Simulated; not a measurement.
# RbNi2: a trial structure relaxed, part 3 of 4

Where does this trial cell of RbNi2 go when cell and atoms are let free?

DFT PBE, scalar-relativistic, plane waves, PAW. Earlier steps stand in the parts before.

### Step 5. Full relaxation

The end of the coarse run is made exact in the group found at a tolerance of 0.06 Å and reduced to its primitive cell.

input.yaml reads:

```yaml
crystal:
  lattice:
    - [3.8342631141, 0.0, 0.0]
    - [-1.9171315571, 3.3205692616, 0.0]
    - [0.0, 0.0, 12.0129182045]
  atoms:
    - { symbol: Rb, position: [0.3333333333, 0.6666666667, 0.75] }
    - { symbol: Rb, position: [0.6666666667, 0.3333333333, 0.25] }
    - { symbol: Ni, position: [0.6666666667, 0.3333333333, 0.5143540638], spin: 0.67 }
    - { symbol: Ni, position: [0.6666666667, 0.3333333333, 0.9856459362], spin: 0.67 }
    - { symbol: Ni, position: [0.3333333333, 0.6666666667, 0.0143540638], spin: 0.67 }
    - { symbol: Ni, position: [0.3333333333, 0.6666666667, 0.4856459362], spin: 0.67 }
basis:
  ecutwfc: 420
kpoints:
  mp_grid: { grid: [12, 12, 4] }
hamiltonian:
  xc: pbe
scf:
  occupations: { method: gaussian, width: 0.1 }
output:
  forces: true
  stress: true
  eigenvalues: true
  populations: true
magnetization:
  spin_polarized: true
relax:
  adjacent_minimum: "off"
  f_tol: 0.01
  max_steps: 80
  cell: { stress_tol: 0.05 }
```

Command:

```bash
$ dft run input.yaml --threads 1 --pin off --max-ram 2560MiB --backend cpu --events-out ev --progress --plain --runs-dir out
```

The program printed:

```text
Warning: RAYON_NUM_THREADS=1 ignored (pool sized by the plan → 1); use --threads N
Engine: dft, aarch64-unknown-linux-gnu
Pseudopotentials: kind: paw
Pseudopotential: Rb, paw, valence charge 9, recommended cutoff 420 eV (normal), Rb.paw
Pseudopotential: Ni, paw, valence charge 18, recommended cutoff 420 eV (normal), Ni.paw
Functional definition: PBE
  parameter kappa = 0.804
  parameter beta = 0.06672455060314922
  exchange = pbe_x(kappa = kappa, mu = beta*pi^2/3)
  correlation = pbe_c(beta = beta)
Crystal: 6 atoms, lattice volume = 152.948 Å³
Basis set: ecut = 420 eV, 2993 PW (Γ), exchange–correlation on 54×54×162 points (8 copies of the dense FFT grid, shifted against one another)
Bands: 56, of which v1, the nominal top of the filled ones, is band 45 counted from 1 (44 counted from 0)
Symmetry: 24 space group operations
Space group: P63/mmc (ITA 194), of the structure as read, at distance tolerance 5.3e-5 Å
Magnetic group: BNS 194.263 (UNI 1493), of the structure as read, at distance tolerance 5.3e-5 Å
k-points: 57 of 576
Non-local potential: Rb, projectors of the file, l = 0: 3, l = 1: 2, l = 2: 2
Non-local potential: Ni, projectors of the file, l = 0: 3, l = 1: 2, l = 2: 3, l = 3: 1
PAW form: soft (Blöchl's): semilocal exchange-correlation on the pseudo side does not see the compensation charge
PAW one-centre angular grid: Rb, 110 points (default); XC on 64 Gauss nodes
PAW one-centre angular grid: Ni, 590 points (default); XC on 64 Gauss nodes
Initial density: superposition of atomic densities (chi_scale 0.1, normalization cell, long waves kept (reshape's long-wave potential 0.01 eV rms))
Starting moments: Σ|m| = 2.68 μB on 4 of 6 sites
Initial wavefunctions: pseudopotential atomic-orbital guess
Functional: x = pbe(κ = 0.804, μ = 0.2195149727645171), c = pbe(β = 0.06672455060314922)
SCF iter   1: F=—  HF=-29887.860435 eV  |F-HF|=—  |Δ(HF+E_count)|=         —  Δρ=5.99e-2 (↑3.74e-2 ↓5.99e-2)  dr2=8.67e0  dr2_m=2.34e-1  M=2.685 μB ∫|m|=3.179 μB  β_m=0.30  ethr=3.10e-3  ⟨swp⟩=7.5  Hψ=25890  notcnv=0  defer=14
Mixer restart at iter 1: flushing history
preconditioner: auto → Kerker (q_TF=auto, 2.498 Å⁻¹)  [metal: Δε(μ)=0.005 eV  Ē_g=6.517 eV  σ=0.100 eV  W_gap=0.03  n_scr=50 (ndim 8)  ℏωp=22.1 eV  f_vac=0.025  D(μ)=7.48/eV (n_scr^D=64)]
spin=Collinear: Kerker preconditioning applied to the charge; magnetization (m = ρ↑ − ρ↓) channel mixes plain (no charge-response kernel on spin).
SCF iter   2: F=—  HF=-29884.458666 eV  |F-HF|=—  |Δ(HF+E_count)|=    3.40e0  Δρ=2.20e-2 (↑2.20e-2 ↓1.50e-2)  dr2=1.01e0  dr2_m=8.62e-2  M=2.483 μB ∫|m|=3.091 μB  β_m=0.27  ethr=3.10e-3  ⟨swp⟩=2.7  Hψ=11962  notcnv=0  defer=426
SCF iter   3: F=—  HF=-29885.744250 eV  |F-HF|=—  |Δ(HF+E_count)|=    1.29e0  Δρ=1.39e-2 (↑1.39e-2 ↓1.11e-2)  dr2=5.26e-1  dr2_m=5.43e-2  M=2.449 μB ∫|m|=3.106 μB  β_m=0.59  ethr=1.12e-3  ⟨swp⟩=2.0  Hψ=10059  notcnv=0  defer=423
SCF iter   4: F=—  HF=-29888.462279 eV  |F-HF|=—  |Δ(HF+E_count)|=    2.72e0  Δρ=1.94e-2 (↑1.61e-2 ↓1.94e-2)  dr2=1.89e0  dr2_m=8.43e-3  M=2.211 μB ∫|m|=2.990 μB  β_m=0.49  ethr=5.85e-4  ⟨swp⟩=2.2  Hψ=9705  notcnv=0  defer=424  recentre
SCF iter   5: F=—  HF=-29888.313200 eV  |F-HF|=—  |Δ(HF+E_count)|=   1.49e-1  Δρ=5.58e-3 (↑5.26e-3 ↓5.58e-3)  dr2=2.40e-1  dr2_m=8.44e-3  M=2.246 μB ∫|m|=2.987 μB  β_m=0.87  ethr=5.85e-4  ⟨swp⟩=2.1  Hψ=9739  notcnv=0  defer=428
SCF iter   6: F=—  HF=-29888.903057 eV  |F-HF|=—  |Δ(HF+E_count)|=         —  Δρ=4.79e-3 (↑1.70e-3 ↓4.79e-3)  dr2=3.45e-2  dr2_m=1.16e-2  M=2.183 μB ∫|m|=2.951 μB  β_m=0.87  ethr=2.66e-4  ⟨swp⟩=3.0  Hψ=10965  notcnv=0  defer=409
SCF iter   7: F=—  HF=-29888.916684 eV  |F-HF|=—  |Δ(HF+E_count)|=   1.36e-2  Δρ=7.69e-4 (↑7.50e-4 ↓7.69e-4)  dr2=2.24e-2  dr2_m=5.30e-5  M=2.186 μB ∫|m|=2.960 μB  β_m=0.94  ethr=3.83e-5  ⟨swp⟩=2.0  Hψ=8729  notcnv=0  defer=402
SCF iter   8: F=—  HF=-29888.910834 eV  |F-HF|=—  |Δ(HF+E_count)|=   5.85e-3  Δρ=9.29e-4 (↑6.96e-4 ↓9.29e-4)  dr2=2.49e-3  dr2_m=6.53e-4  M=2.193 μB ∫|m|=2.997 μB  β_m=0.94  ethr=2.49e-5  ⟨swp⟩=2.0  Hψ=7983  notcnv=0  defer=402
SCF iter   9: F=—  HF=-29888.911874 eV  |F-HF|=—  |Δ(HF+E_count)|=   1.04e-3  Δρ=3.49e-4 (↑3.49e-4 ↓3.43e-4)  dr2=5.77e-4  dr2_m=1.33e-5  M=2.196 μB ∫|m|=3.008 μB  β_m=0.97  ethr=2.77e-6  ⟨swp⟩=2.0  Hψ=8793  notcnv=0  defer=402
SCF iter  10: F=—  HF=-29888.911904 eV  |F-HF|=—  |Δ(HF+E_count)|=   3.01e-5  Δρ=3.33e-4 (↑1.97e-4 ↓3.33e-4)  dr2=4.42e-4  dr2_m=1.11e-5  M=2.196 μB ∫|m|=3.008 μB  β_m=0.89  ethr=6.41e-7  ⟨swp⟩=2.3  Hψ=9270  notcnv=0  defer=402
SCF iter  11: F=—  HF=-29888.911963 eV  |F-HF|=—  |Δ(HF+E_count)|=   5.90e-5  Δρ=6.98e-5 (↑3.15e-5 ↓6.98e-5)  dr2=6.78e-6  dr2_m=2.61e-6  M=2.197 μB ∫|m|=3.011 μB  β_m=0.94  ethr=4.91e-7  ⟨swp⟩=2.0  Hψ=8588  notcnv=0  defer=402
SCF iter  12: F=—  HF=-29888.911966 eV  |F-HF|=—  |Δ(HF+E_count)|=   2.70e-6  Δρ=3.36e-5 (↑3.36e-5 ↓1.78e-5)  dr2=2.34e-6  dr2_m=1.46e-7  M=2.197 μB ∫|m|=3.012 μB  β_m=0.87  ethr=7.53e-9  ⟨swp⟩=2.0  Hψ=9490  notcnv=0  defer=402
SCF iter  13: F=—  HF=-29888.911967 eV  |F-HF|=—  |Δ(HF+E_count)|=   1.23e-6  Δρ=7.26e-5 (↑5.17e-5 ↓7.26e-5)  dr2=1.66e-5  dr2_m=1.78e-7  M=2.197 μB ∫|m|=3.011 μB  β_m=0.64  ethr=2.60e-9  ⟨swp⟩=2.0  Hψ=11640  notcnv=0  defer=402  recentre
SCF iter  14: F=—  HF=-29888.911966 eV  |F-HF|=—  |Δ(HF+E_count)|=   9.34e-7  Δρ=2.89e-6 (↑2.77e-6 ↓2.89e-6)  dr2=3.96e-8  dr2_m=1.44e-9  M=2.197 μB ∫|m|=3.011 μB  β_m=0.82  ethr=2.60e-9  ⟨swp⟩=2.0  Hψ=11193  notcnv=0  defer=402
SCF iter  15: F=—  HF=-29888.911966 eV  |F-HF|=—  |Δ(HF+E_count)|=   5.94e-8  Δρ=6.31e-6 (↑3.72e-6 ↓6.31e-6)  dr2=1.32e-7  dr2_m=3.35e-9  M=2.197 μB ∫|m|=3.011 μB  β_m=0.82  ethr=4.40e-11  ⟨swp⟩=2.0  Hψ=9561  notcnv=0  defer=402
SCF iter  16: F=-29888.911966 eV  HF=-29888.911966 eV  |F-HF|=4.73e-11  |Δ(HF+E_count)|=  8.22e-10  Δρ=8.73e-7 (↑4.57e-7 ↓8.73e-7)  dr2=3.10e-9  dr2_m=9.52e-11  M=2.197 μB ∫|m|=3.011 μB  ethr=4.40e-11  ⟨swp⟩=8.5  Hψ=24672  notcnv=0
SCF 1 converged in 16 iterations: F = -29888.911966 eV  dr2 = 3.10e-9
relax step   1: F+E_penalty+E_count = -29888.91196639 eV  Δ(F+E_penalty+E_count) = +0.000e0 eV  max|allowed force component| = 6.981e-2 eV/Å  Δτ_max = 0.0000 Å  P = +0.046 GPa  Ω = 152.948 Å³  (16 SCF iters, dr2 threshold 1.00e-7 eV, accepted)
[... 16 lines left out ...]
relax step   2: F+E_penalty+E_count = -29888.91419204 eV  Δ(F+E_penalty+E_count) = -2.226e-3 eV  max|allowed force component| = 5.707e-2 eV/Å  Δτ_max = 0.0067 Å  P = +0.036 GPa  Ω = 153.106 Å³  energy of the carried Pulay correction = -1.915e-5 eV  (8 SCF iters, dr2 threshold 3.05e-7 eV, accepted)
[... 15 lines left out ...]
relax step   3: F+E_penalty+E_count = -29888.91728177 eV  Δ(F+E_penalty+E_count) = -3.090e-3 eV  max|allowed force component| = 3.933e-4 eV/Å  Δτ_max = 0.0264 Å  P = -0.039 GPa  Ω = 154.142 Å³  energy of the carried Pulay correction = -1.443e-4 eV  (9 SCF iters, dr2 threshold 2.04e-7 eV, accepted)
[... 14 lines left out ...]
relax step   4: F+E_penalty+E_count = -29888.91733640 eV  Δ(F+E_penalty+E_count) = -5.463e-5 eV  max|allowed force component| = 5.653e-4 eV/Å  Δτ_max = 0.0012 Å  P = -0.003 GPa  Ω = 153.989 Å³  energy of the carried Pulay correction = -1.260e-4 eV  (8 SCF iters, dr2 threshold 9.72e-9 eV, accepted)
[... 13 lines left out ...]
relax step   5: F+E_penalty+E_count = -29888.91748338 eV  Δ(F+E_penalty+E_count) = -1.470e-4 eV  max|allowed force component| = 5.656e-4 eV/Å  Δτ_max = 0.0000 Å  P = -0.004 GPa  Ω = 153.989 Å³  stress off target by 1.11e-2 GPa  SCF on the basis re-selected at this cell (its energy is not comparable with the rows above)  (9 SCF iters)
basis re-selected at this cell: Δ(F+E_penalty+E_count) = -1.470e-4 eV, ΔP = -0.001 GPa vs the last step (what re-selecting the basis moved, of the pressure what is left beyond the Pulay correction that the steps carried, after the strain that the cell walked since its last selection, with what the two solves' SCF thresholds leave and, on support functions, any second-order correction that the steps lacked; it is no measure of the basis error at this ecutwfc). This SCF's stress stands 1.11e-2 GPa from its target on what of the cell is left free (relax.cell.stress_tol is 5.00e-2 GPa) and its largest allowed force component is 5.66e-4 eV/Å (relax.f_tol is 1.00e-2 eV/Å): within both
an SCF from antiferromagnetic starting moments (0.00, 0.00, 0.67, -0.67, -0.67, 0.67 Bohr magnetons, atom by atom) was not made, so that it is not known whether that order lies lower: the deck asks for what bars it, or types moments that do (magnetization.spin_polarized, in the input reference, names some of the keys), or the run goes by scf.lower_state_search: light, the default, which as a rule tries one only behind a close that has lost an order of both signs, or on which an open d or half-filled 4f shell of a PAW file has lost a moment that was set nearer to Hund's than to what is left; or, under a Hubbard U, one that names an f shell that the input leaves bare beside given moments, or a larger moment for a shell of low spin that is given one. standard, with a start from the atoms, tries one behind each close (in a relaxation, ahead of its steps or at their end). To set out from that order, type those moments (crystal.atoms[].spin; where shells were raised to Hund's moment, beside crystal.symmetry.detect: false) under scf.lower_state_search: light. The bands of the close that named these starting moments, or of the one ahead of a search that led to it (under cold or Methfessel-Paxton smearing those of the Gaussian ahead of it) read a cost of -2.72 meV for the turn to them, carried on from a small turn (-2.72 by the pairs of d shells alone)
SCF converged after 9 iterations
Magnetization: 2.1930 μB (46.0965 up, 43.9035 down)
Absolute magnetization: 3.0177 μB (∫|ρ↑−ρ↓|, with the PAW one-centre terms)
Spin contamination: 0.0915 ħ² per cell (⟨S²⟩ above its minimum at these occupations)
Per-site moments (μB) at R_I (Å): [(-0.018312013598315045, 1.294331104311672), (-0.018312013598314924, 1.2943311043116732), (0.6443447096422195, 0.9244011583413657), (0.6443447096422193, 0.9244011583413657), (0.6443447096422195, 0.9244011583413657), (0.6443447096422193, 0.9244011583413657)]
Free energy (F): -29888.917483 eV
Harris-Foulkes:  -29888.917483 eV  (|F-HF|=2.18e-11)
Internal energy: -29888.869117 eV  (E = F + TS)
E sigma→0 (E₀):  -29888.893300 eV
Entropy (-TS):   -0.048366 eV (-8.061 meV/atom)
Fermi energy:    7.535054 eV
--- Per-component energies (eV) ---
  E_band       = -1991.318253
  E_kinetic    = 1514.091664
  E_local      = -24631.891128  (includes V_loc(G=0)·N_el)
  E_nonlocal   = 2904.789920
  E_hartree    = 10562.324595
  E_xc         = -593.381691
  E_vxc        = -701.516739  (∫ρ·V_xc dr)
  E_paw        = -11769.100752  (= ΣΔE_a)
  E_vpaw       = -2201.442384  (= ΣTr[D̂ρ^β])
  E_aug_tail   = 0.002090  (compensation charges beyond the density's cutoff)
  E_ewald      = -7875.703816
  E_smearing   = -0.048366  (= −TS)
  E_closure    = 0.000000  (closes the sum)
  Σ components = -29888.917483   (vs F -29888.917483, Δ=0.00e0)
--- Forces (eV/Å), atoms counted from 1 ---
  atom   1  Rb    -0.00000000     0.00000000     0.00000000
  atom   2  Rb     0.00000000    -0.00000000     0.00000000
  atom   3  Ni    -0.00000000     0.00000000    -0.00056558
  atom   4  Ni    -0.00000000     0.00000000     0.00056558
  atom   5  Ni     0.00000000    -0.00000000    -0.00056558
  atom   6  Ni     0.00000000    -0.00000000     0.00056558
  max |Σ_I F_I| component: 2.31e-17 eV/Å
--- Stress (GPa, compression-positive) ---
       -0.001075      -0.000000       0.000000
       -0.000000      -0.001075       0.000000
        0.000000       0.000000      -0.011140
  P = ⅓ Tr σ = -0.0044 GPa (-0.044 kbar)
--- Band table (eV; the first three rows and the last of 114) ---
  k-point 0 ↑: bands = ["-95.7385", "-95.7385", "-95.6758", "-95.6758", "-56.3478", "-56.3478", "-56.3478", "-56.3478", "-56.1257", "-56.1257", "-56.1257", "-56.1257", "-55.8590", "-55.8590", "-55.8160", "-55.8160", "-20.4354", "-20.4349", "-4.5480", "-4.4970", "-4.2392", "-4.2392", "-4.2385", "-4.2385", "2.4091", "2.8713", "5.1229", "5.1229", "5.1429", "5.1429", "5.2386", "5.2386", "5.2450", "5.2450", "5.3520", "5.7921", "5.8616", "5.8616", "5.8644", "5.8644", "6.2647", "6.5344", "6.6282", "6.6282", "6.6334", "6.6334", "6.6386", "8.6569", "8.6923", "10.5616", "12.9006", "12.9006", "12.9606", "12.9606", "14.2474", "14.2474"]
[... 3 lines left out ...]
--- Relaxed structure (4 steps of the walk, 4 accepted, 1 SCFs on fresh bases) ---
  F+E_penalty+E_count = -29888.91748338 eV   max|allowed force component| = 5.656e-4 eV/Å   (the final SCF, on the basis selected at the relaxed cell)
  cell:  # Å, volume = 153.9893 Å³
    - [3.850954290302147, 2.899320140113641e-11, 0.0]
    - [-1.9254771451761823, 3.335024244199837, 0.0]
    - [0.0, 0.0, 11.990108974480668]
  atoms:
    - { symbol: Rb, position: [0.33333333333333337, 0.6666666666666667, 0.7500000000000001] }
    - { symbol: Rb, position: [0.6666666666666666, 0.33333333333333337, 0.25] }
    - { symbol: Ni, position: [0.6666666666666666, 0.33333333333333337, 0.5116967352646444] }
    - { symbol: Ni, position: [0.6666666666666666, 0.33333333333333337, 0.9883032647353555] }
    - { symbol: Ni, position: [0.33333333333333337, 0.6666666666666667, 0.011696735264644351] }
    - { symbol: Ni, position: [0.33333333333333337, 0.6666666666666667, 0.4883032647353557] }
--- Löwdin populations: 6 sites ---
  site symbol       q [e]    m [muB]
     0     Rb      8.4883    -0.0437
     1     Rb      8.4883    -0.0437
     2     Ni     17.9946     0.6209
     3     Ni     17.9946     0.6209
     4     Ni     17.9946     0.6209
     5     Ni     17.9946     0.6209
  spilling = 0.011612 (of n_electrons = 90.000000)
```

It took 12 min on 1 thread of Arm Neoverse N1, shared host; peak memory 0.9 GiB.

Relaxation path:

```
step  energy from step 1 (eV/cell)  largest force component (eV/Å)  pressure (GPa)  volume (Å³)
   1                        0.0000                          0.0698            0.05       152.95
   2                       -0.0022                          0.0571            0.04       153.11
   3                       -0.0053                          0.0004           -0.04       154.14
   4                       -0.0054                          0.0006            0.00       153.99
   5                       -0.0055                          0.0006            0.00       153.99
```

Step 1 is the start. Step 5 repeats the geometry before it on a plane-wave basis chosen anew for that cell, so its energy need not be comparable with the rows above.

|  | before | after | change |
| --- | --- | --- | --- |
| a (Å) | 3.834 | 3.851 | +0.4 % |
| b (Å) | 3.834 | 3.851 | +0.4 % |
| c (Å) | 12.013 | 11.990 | -0.2 % |
| volume (Å³/atom) | 25.49 | 25.66 | +0.7 % |
| shortest distance (Å) | 2.240 | 2.241 | 0.0 % |
| space group (0.01 Å) | P6_3/mmc | P6_3/mmc | same |

Forces and stress were held to the start's 24 operations: a distortion of lower symmetry was not tested.

Per atom:

```tsv
atom	moment in the atom's sphere (μB)	Löwdin electrons
Rb1	-0.02	8.49
Rb2	-0.02	8.49
Ni3	0.64	17.99
Ni4	0.64	17.99
Ni5	0.64	17.99
Ni6	0.64	17.99
```

The Löwdin counts miss 1.05 of the 90 electrons, which the atomic orbitals do not span, so they are no charges.

[end of part 3 of 4]
